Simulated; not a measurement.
# AgI6: a trial structure relaxed

The task: take a trial cell of AgI6 to zero force and stress.

Program: an electronic-structure code. Level of theory: DFT PBE, scalar-relativistic, plane waves, PAW. These are calculated values, not measurements.

1 further run of the same task is left out (it didn't finish).

### Step 1. The system as given

Symmetry: Fm-3m, No. 225, cubic system. The conventional cell has a = 10.710 Å, b = 10.710 Å, c = 10.710 Å, α = 90.00°, β = 90.00°, γ = 90.00°. Around Ag (site symmetry m-3m) lie 12 I at 3.79 Å. I (site symmetry mmm) is surrounded by 2 Ag at 3.79 Å and 8 I at 3.79 Å.

As a file:

```cif
data_structure
_symmetry_space_group_name_H-M 'P 1'
_symmetry_Int_Tables_number 1
_cell_length_a 7.5731
_cell_length_b 7.5731
_cell_length_c 7.5731
_cell_angle_alpha 60.000
_cell_angle_beta 60.000
_cell_angle_gamma 60.000
_cell_volume 307.11
loop_
_atom_site_label
_atom_site_type_symbol
_atom_site_fract_x
_atom_site_fract_y
_atom_site_fract_z
_atom_site_occupancy
Ag1 Ag 0.00000 0.00000 0.00000 1
I1 I 0.50000 0.50000 0.00000 1
I2 I 0.50000 0.00000 0.50000 1
I3 I 0.00000 0.00000 0.50000 1
I4 I 0.00000 0.50000 0.00000 1
I5 I 0.00000 0.50000 0.50000 1
I6 I 0.50000 0.00000 0.00000 1
```

A structure generator made this guess: species swapped into a database cell of Zn6Mo (Fm-3m, No. 225), with I on the Zn sites and Ag on the Mo sites. The dimensions are guesses.

### Step 2. The guess as it stands, on a coarse mesh

Contents of input.yaml:

```yaml
crystal:
  lattice:
    - [0.0, 5.35496826, 5.35496826]
    - [5.35496826, 0.0, 5.35496826]
    - [5.35496826, 5.35496826, 0.0]
  atoms:
    - { symbol: Ag, position: [0.0, 0.0, 0.0] }
    - { symbol: I, position: [0.5, 0.5, 0.0] }
    - { symbol: I, position: [0.5, 0.0, 0.5] }
    - { symbol: I, position: [0.0, 0.0, 0.5] }
    - { symbol: I, position: [0.0, 0.5, 0.0] }
    - { symbol: I, position: [0.0, 0.5, 0.5] }
    - { symbol: I, position: [0.5, 0.0, 0.0] }
basis:
  ecutwfc: 420
kpoints:
  mp_grid: { grid: [4, 4, 4] }
hamiltonian:
  xc: pbe
scf:
  occupations: { method: gaussian, width: 0.1 }
  lower_state_search: "off"
output:
  forces: true
  stress: true
  eigenvalues: true
```

Command:

```console
$ dft run input.yaml --threads 1 --pin off --max-ram 2048MiB --backend cpu --events-out ev --progress --plain --runs-dir out
```

What it wrote (excerpt; [...] marks lines left out):

```text
Warning: RAYON_NUM_THREADS=1 ignored (pool sized by the plan → 1); use --threads N
[...]
Pseudopotentials: kind: paw
Pseudopotential: Ag, paw, valence charge 19, recommended cutoff 420 eV (normal), Ag.paw
Pseudopotential: I, paw, valence charge 17, recommended cutoff 420 eV (normal), I.paw
Functional definition: PBE
[...]
Crystal: 7 atoms, lattice volume = 307.115 Å³
Basis set: ecut = 420 eV, 5985 PW (Γ), exchange–correlation on 108×108×108 points (8 copies of the dense FFT grid, shifted against one another)
Bands: 73, of which v1, the nominal top of the filled ones, is band 61 counted from 1 (60 counted from 0)
Symmetry: 48 space group operations
Space group: Fm-3m (ITA 225), of the structure as read, at distance tolerance 6.7e-5 Å
[...]
Free energy (F): -52664.490768 eV
[...]
E sigma→0 (E₀):  -52664.454397 eV
Entropy (-TS):   -0.072742 eV (-10.392 meV/atom)
Fermi energy:    4.350641 eV
[...]
--- Forces (eV/Å), atoms counted from 1 ---
  atom   1  Ag     0.00000000    -0.00000000     0.00000000
  atom   2  I      0.00000000    -0.00000000     0.00000000
  atom   3  I      0.00000000    -0.00000000     0.00000000
  atom   4  I      0.00000000    -0.00000000    -0.00000000
  atom   5  I      0.00000000    -0.00000000     0.00000000
  atom   6  I      0.00000000    -0.00000000    -0.00000000
  atom   7  I      0.00000000    -0.00000000     0.00000000
[...]
--- Stress (GPa, compression-positive) ---
       -1.967047      -0.000000       0.000000
       -0.000000      -1.967047      -0.000000
       -0.000000       0.000000      -1.967047
  P = ⅓ Tr σ = -1.9670 GPa (-19.670 kbar)
--- Band table (eV; the first three rows and the last of 8) ---
[...]
```

Run time: 11 s. Hardware: 1 thread of Arm Neoverse V1, shared host; peak memory 0.59 GiB.

From the probe: pressure -2.0 GPa, largest force 0.00 eV/Å, gap on this mesh none (metal). The coarse relaxation is skipped.

(Part 1 of 3 ends here.)
